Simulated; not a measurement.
# TeRh: densities and their differences

Aim: see in TeRh how the density differs from that of free atoms, which states sit where, how the functional moves the density, how the density follows a moved atom and where a hole goes. The geometry is as listed and is not relaxed.

Computed with an electronic-structure code (DFT PBE, scalar-relativistic, plane waves, PAW, unless a step's input says otherwise).

## Step 1: The structure to begin with

It takes space group P6_3/mmc (No. 194, hexagonal). Conventional cell: a = 3.990 Å, b = 3.990 Å, c = 5.660 Å, α = 90.00°, β = 90.00°, γ = 120.00°. Te (site symmetry -6m2) has 6 Rh at 2.70 Å as nearest neighbours. Rh (site symmetry -3m) has 6 Te at 2.70 Å and 2 Rh at 2.83 Å as nearest neighbours.

As a file:

```
Te Rh
1.0
     3.99000    0.00000    0.00000
    -1.99500    3.45544    0.00000
     0.00000    0.00000    5.66000
Te Rh
2 2
Direct
  0.33333 0.66667 0.25000
  0.66667 0.33333 0.75000
  0.00000 0.00000 0.00000
  0.00000 0.00000 0.50000
```

The structure comes from the Crystallography Open Database.

## Step 2: Self-consistent density

The input, input.yaml:

```yaml
crystal:
  lattice:
    - [3.99, 0.0, 0.0]
    - [-1.995, 3.4554413611, 0.0]
    - [0.0, 0.0, 5.66]
  atoms:
    - { symbol: Te, position: [0.3333333333, 0.6666666667, 0.25] }
    - { symbol: Te, position: [0.6666666667, 0.3333333333, 0.75] }
    - { symbol: Rh, position: [0.0, 0.0, 0.0] }
    - { symbol: Rh, position: [0.0, 0.0, 0.5] }
basis:
  ecutwfc: 500
  fft_grid_basis: typed
kpoints:
  mp_grid: { grid: [9, 9, 6] }
hamiltonian:
  xc: pbe
  pseudopotentials: { kind: paw }
scf:
  occupations: { method: gaussian, width: 0.05 }
output:
  forces: true
  stress: true
  eigenvalues: true
  bader: true
  write_density: true
  volumetric_format: npy
  elf: true
```

On the command line:

```
> dft run input.yaml --threads 1 --pin off --max-ram 2560MiB --backend cpu --events-out ev --progress --plain --runs-dir out
```

The log of the run, cut to the lines that bear on the results:

```text
Warning: RAYON_NUM_THREADS=1 ignored (pool sized by the plan → 1); use --threads N
[...]
Pseudopotentials: kind: paw
Pseudopotential: Te, paw, valence charge 16, recommended cutoff 420 eV (normal), Te.paw
Pseudopotential: Rh, paw, valence charge 17, recommended cutoff 420 eV (normal), Rh.paw
Functional definition: PBE
[...]
Crystal: 4 atoms, lattice volume = 78.036 Å³
Basis set: ecut = 500 eV, 1995 PW (Γ), exchange–correlation on 60×60×90 points (8 copies of the dense FFT grid, shifted against one another)
Bands: 40, of which v1, the nominal top of the filled ones, is band 33 counted from 1 (32 counted from 0)
Symmetry: 24 space group operations
Space group: P63/mmc (ITA 194), of the structure as read, at distance tolerance 4.3e-5 Å
k-points: 48 of 486
[...]
SCF iter   1: F=—  HF=-26766.830164 eV  |F-HF|=—  |Δ(HF+E_count)|=         —  Δρ=3.66e-3  dr2=2.89e-3  ethr=1.77e-3  ⟨swp⟩=6.6  Hψ=7683  notcnv=0  defer=2
[...]
SCF iter   6: F=-26766.831482 eV  HF=-26766.831482 eV  |F-HF|=5.41e-8  |Δ(HF+E_count)|=   3.51e-7  Δρ=8.02e-6  dr2=5.96e-8  ethr=1.52e-10  ⟨swp⟩=9.1  Hψ=8172  notcnv=0
[...]
SCF converged after 6 iterations
Free energy (F): -26766.831482 eV
[...]
E sigma→0 (E₀):  -26766.830740 eV
Entropy (-TS):   -0.001485 eV (-0.371 meV/atom)
Fermi energy:    16.700236 eV
[...]
--- Forces (eV/Å), atoms counted from 1 ---
  atom   1  Te     0.00000000     0.00000000    -0.00000000
  atom   2  Te     0.00000000    -0.00000000     0.00000000
  atom   3  Rh    -0.00000000     0.00000000     0.00000000
  atom   4  Rh     0.00000000    -0.00000000     0.00000000
[...]
--- Stress (GPa, compression-positive) ---
        6.203251       0.000000       0.000000
        0.000000       6.203251       0.000000
        0.000000       0.000000       4.855557
  P = ⅓ Tr σ = 5.7540 GPa (57.540 kbar)
--- Band table (eV; the first three rows and the last of 48) ---
[...]
--- Bader charges: 4 sites ---
  site symbol  charge [e]  shift [e]
     0     Te      0.2435     0.0008
     1     Te      0.2434     0.0008
     2     Rh     -0.2435     0.0008
     3     Rh     -0.2435     0.0008
  estimated error of the sums over rays = 4.5e-4 e
```

Run time: 56 s. Hardware: 1 thread of Arm Neoverse N1, shared host; peak memory 0.42 GiB.

## Step 3: Density, ELF and deformation density

Density in a lattice plane of the grid's cell (edges 3.99 and 5.66 Å, at 0.000 of the third edge), which holds Rh.

Ten even steps from ' ' (0.14 e/Å³) to '@' (15.21 e/Å³):
```
##**--..                  ..--**
--::..                      ..::
..                              
                                
                                
                                
..                              
--::..                      ..::
##**--..                  ..--**
@@%%==..                  ..==%%
##**--..                  ..--**
--::..                      ..::
..                              
                                
                                
                                
..                              
--::..                      ..::
##**--..                  ..--**
@@%%==..                  ..==%%
```
Columns run along the first of these edges and rows up along the second, over one cell in 16 and 20 even steps from the bottom left corner. Atoms in the plane (fractional): Rh at (0.00, 0.00), Rh at (0.00, 0.50).

ELF in the same plane.

Ten even steps from '0' (0.17) to '9' (0.78):
```
9984101101101489
8752112333211257
4310134444431013
0000245444542000
0001245444542100
0000245444542000
4310134444431013
8752112333211257
9984101101101489
9986200000002689
9984101101101489
8752112333211257
4310134444431013
0000245444542000
0001245444542100
0000245444542000
4310134444431013
8752112333211257
9984101101101489
9986200000002689
```
Columns run along the first of these edges and rows up along the second, over one cell in 16 and 20 even steps from the bottom left corner. Atoms in the plane (fractional): Rh at (0.00, 0.00), Rh at (0.00, 0.50).

Both are smooth fields of the valence electrons: close to the nuclei they are not physical.

Outside the cores ELF peaks at 0.55 on the Te–Rh line, 1.1 Å from Te; 0.55 beside Te, off the lines to its neighbours, 1.2 Å from Te.

The reference for the deformation density is the superposition of neutral spherical atoms (taken from a run stopped after its first cycle, not shown).

Deformation density: the crystal less neutral atoms. These are valence pseudo-densities (PAW): inside the atomic spheres they are not the true ones.

Deformation density in a lattice plane of the grid's cell (edges 3.99 and 5.66 Å, at 0.000 of the third edge), which holds Rh.

Values in 10⁻³ e/Å³, 12 rows by 8 columns:
```
   2.06  -69.99   23.77   16.29   -6.56   16.29   23.77  -69.99
 -12.35    2.46   30.12   -2.48  -36.07   -2.48   30.12    2.46
  39.12   34.85   25.79  -19.38  -55.85  -19.38   25.79   34.85
 -12.35    2.46   30.12   -2.48  -36.07   -2.48   30.12    2.46
   2.06  -69.99   23.77   16.29   -6.56   16.29   23.77  -69.99
-109.99   -4.34   15.12   18.53    4.04   18.53   15.12   -4.34
   2.06  -69.99   23.77   16.29   -6.56   16.29   23.77  -69.99
 -12.35    2.46   30.12   -2.48  -36.07   -2.48   30.12    2.46
  39.12   34.85   25.79  -19.38  -55.85  -19.38   25.79   34.85
 -12.35    2.46   30.12   -2.48  -36.07   -2.48   30.12    2.46
   2.06  -69.99   23.77   16.29   -6.56   16.29   23.77  -69.99
-109.99   -4.34   15.12   18.53    4.04   18.53   15.12   -4.34
```
Columns run along the first of these edges and rows up along the second, over one cell in 8 and 12 even steps from the bottom left corner. Atoms in the plane (fractional): Rh at (0.00, 0.00), Rh at (0.00, 0.50).

> Where does charge go when the atoms form this crystal?

Rh–Te (2.70 Å): Δρ is +0.06 e/Å³ at the midpoint.
Rh–Rh (2.83 Å): Δρ is +0.04 e/Å³ at the midpoint.
In all about 0.25 e an atom is rearranged against the free atoms.
Bader charges: Te +0.24 and Rh −0.24 e.

## Step 4: Densities by energy window

The windows are set from the levels of the base run, in eV from its Fermi level.

input.yaml: that of step 2 with these lines changed.

```diff
@@ -20,9 +20,27 @@
   occupations: { method: gaussian, width: 0.05 }
+  n_extra_bands: 6
 output:
   forces: true
-  stress: true
+  stress: false
   eigenvalues: true
-  bader: true
-  write_density: true
+  bader: false
+  write_density: false
   volumetric_format: npy
-  elf: true
+  band_densities:
+    - { e_range: [-0.25, 0.25] }
+    - { e_range: [-1.2, 0.0] }
+    - { e_range: [0.0, 1.2] }
+    - { e_range: [-7.09, -4.71] }
+    - { e_range: [-4.71, -2.36] }
+    - { e_range: [-14.1, -11.43] }
+  dos:
+    e_range: [-30, 8]
+    de: 0.02
+    method: { smearing: { sigma: 0.03, scheme: gaussian } }
+    projected: { site_lists: { Rh: [Rh], Te: [Te] } }
+checkpoint:
+  read: start.run
+  write: ck
+  compress: false
+  write_wavefunctions: false
+  write_every: 100000
```

On the command line:

```
> dft run input.yaml --threads 1 --pin off --max-ram 2560MiB --backend cpu --events-out ev --progress --plain --runs-dir out
```

The log of the run, cut to the lines that bear on the results:

```text
Warning: RAYON_NUM_THREADS=1 ignored (pool sized by the plan → 1); use --threads N
scf.n_extra_bands = 6 over 33 filled bands (N_el = 66.0): the run solves 39 bands
[...]
[... 4 set-up lines as earlier in the session ...]
[...]
Crystal: 4 atoms, lattice volume = 78.036 Å³
Basis set: ecut = 500 eV, 1995 PW (Γ), exchange–correlation on 60×60×90 points (8 copies of the dense FFT grid, shifted against one another)
Bands: 39, of which v1, the nominal top of the filled ones, is band 33 counted from 1 (32 counted from 0)
[... 2 set-up lines as earlier in the session ...]
k-points: 48 of 486
[...]
Entropy (-TS):   -0.001485 eV (-0.371 meV/atom)
Fermi energy:    16.700328 eV
[...]
--- Forces (eV/Å), atoms counted from 1 ---
  atom   1  Te     0.00000000     0.00000000    -0.00000000
  atom   2  Te    -0.00000000    -0.00000000     0.00000000
  atom   3  Rh     0.00000000     0.00000000     0.00000000
  atom   4  Rh     0.00000000     0.00000000     0.00000000
[...]
--- Band table (eV; the first three rows and the last of 48) ---
[...]
--- Band densities, each state counted as filled ---
  window                                       electrons  max residual (eV)  cut levels
  e_range: [-0.25, 0.25]                        1.069959             4.7e-4           0
  e_range: [-1.2, 0]                            3.407407             2.4e-6           0
  e_range: [0, 1.2]                             2.699588             4.7e-4           0
  e_range: [-7.09, -4.71]                       6.489712             2.3e-6           0
  e_range: [-4.71, -2.36]                       8.720165             2.2e-6           0
  e_range: [-14.1, -11.43]                      4.000000             2.4e-6           0
```

Run time: 21 s. Hardware: 1 thread of Arm Neoverse N1, shared host; peak memory 0.42 GiB.

| window (eV from the Fermi level) | what it holds | electrons a cell | main Löwdin character |
| --- | --- | --- | --- |
| −14.1 to −11.4 eV | a separate group of bands | 4.00 | Te 5s (80 %) and Rh 5s (10 %) |
| −7.1 to −4.7 eV | the lower third of the occupied valence band | 6.49 | Te 5p (55 %) and Rh 4d (35 %) |
| −4.7 to −2.4 eV | the middle third of the occupied valence band | 8.72 | Rh 4d (65 %) and Te 5p (30 %) |
| −1.2 to 0.0 eV | the filled states just under the Fermi level | 3.41 | Rh 4d (65 %) and Te 5p (30 %) |
| −0.25 to +0.25 eV | the states at the Fermi level | 1.07 | Rh 4d (60 %), Te 5p (30 %) and Te 5s (10 %) |
| 0.0 to +1.2 eV | the empty states just over the Fermi level | 2.70 | Rh 4d (50 %) and Te 5p (40 %) |

Density of the states at the Fermi level, scaled to one electron a cell, in a lattice plane of the grid's cell (edges 3.99 and 5.66 Å, at 0.000 of the third edge), which holds Rh.

Values in 10⁻³ per Å³, 12 rows by 8 columns:
```
195.07  72.74  12.13   4.45   4.74   4.45  12.13  72.74
 34.12  16.27   4.14   4.84   7.48   4.84   4.14  16.27
  5.96   4.15   1.93   5.05   8.79   5.05   1.93   4.15
 34.12  16.27   4.14   4.84   7.48   4.84   4.14  16.27
195.07  72.74  12.13   4.45   4.74   4.45  12.13  72.74
245.97 118.53  21.15   4.41   3.38   4.41  21.15 118.53
195.07  72.74  12.13   4.45   4.74   4.45  12.13  72.74
 34.12  16.27   4.14   4.84   7.48   4.84   4.14  16.27
  5.96   4.15   1.93   5.05   8.79   5.05   1.93   4.15
 34.12  16.27   4.14   4.84   7.48   4.84   4.14  16.27
195.07  72.74  12.13   4.45   4.74   4.45  12.13  72.74
245.97 118.53  21.15   4.41   3.38   4.41  21.15 118.53
```
Columns run along the first of these edges and rows up along the second, over one cell in 8 and 12 even steps from the bottom left corner. Atoms in the plane (fractional): Rh at (0.00, 0.00), Rh at (0.00, 0.50).

Projected on a minimal set of atomic orbitals (Löwdin), they are Rh 4d (60 %), Te 5p (30 %) and Te 5s (10 %). In space (atomic cells sized by Bader volumes) the density divides as Rh about 70 % and Te about 30 %. 

(Part 1 of 2 ends here.)
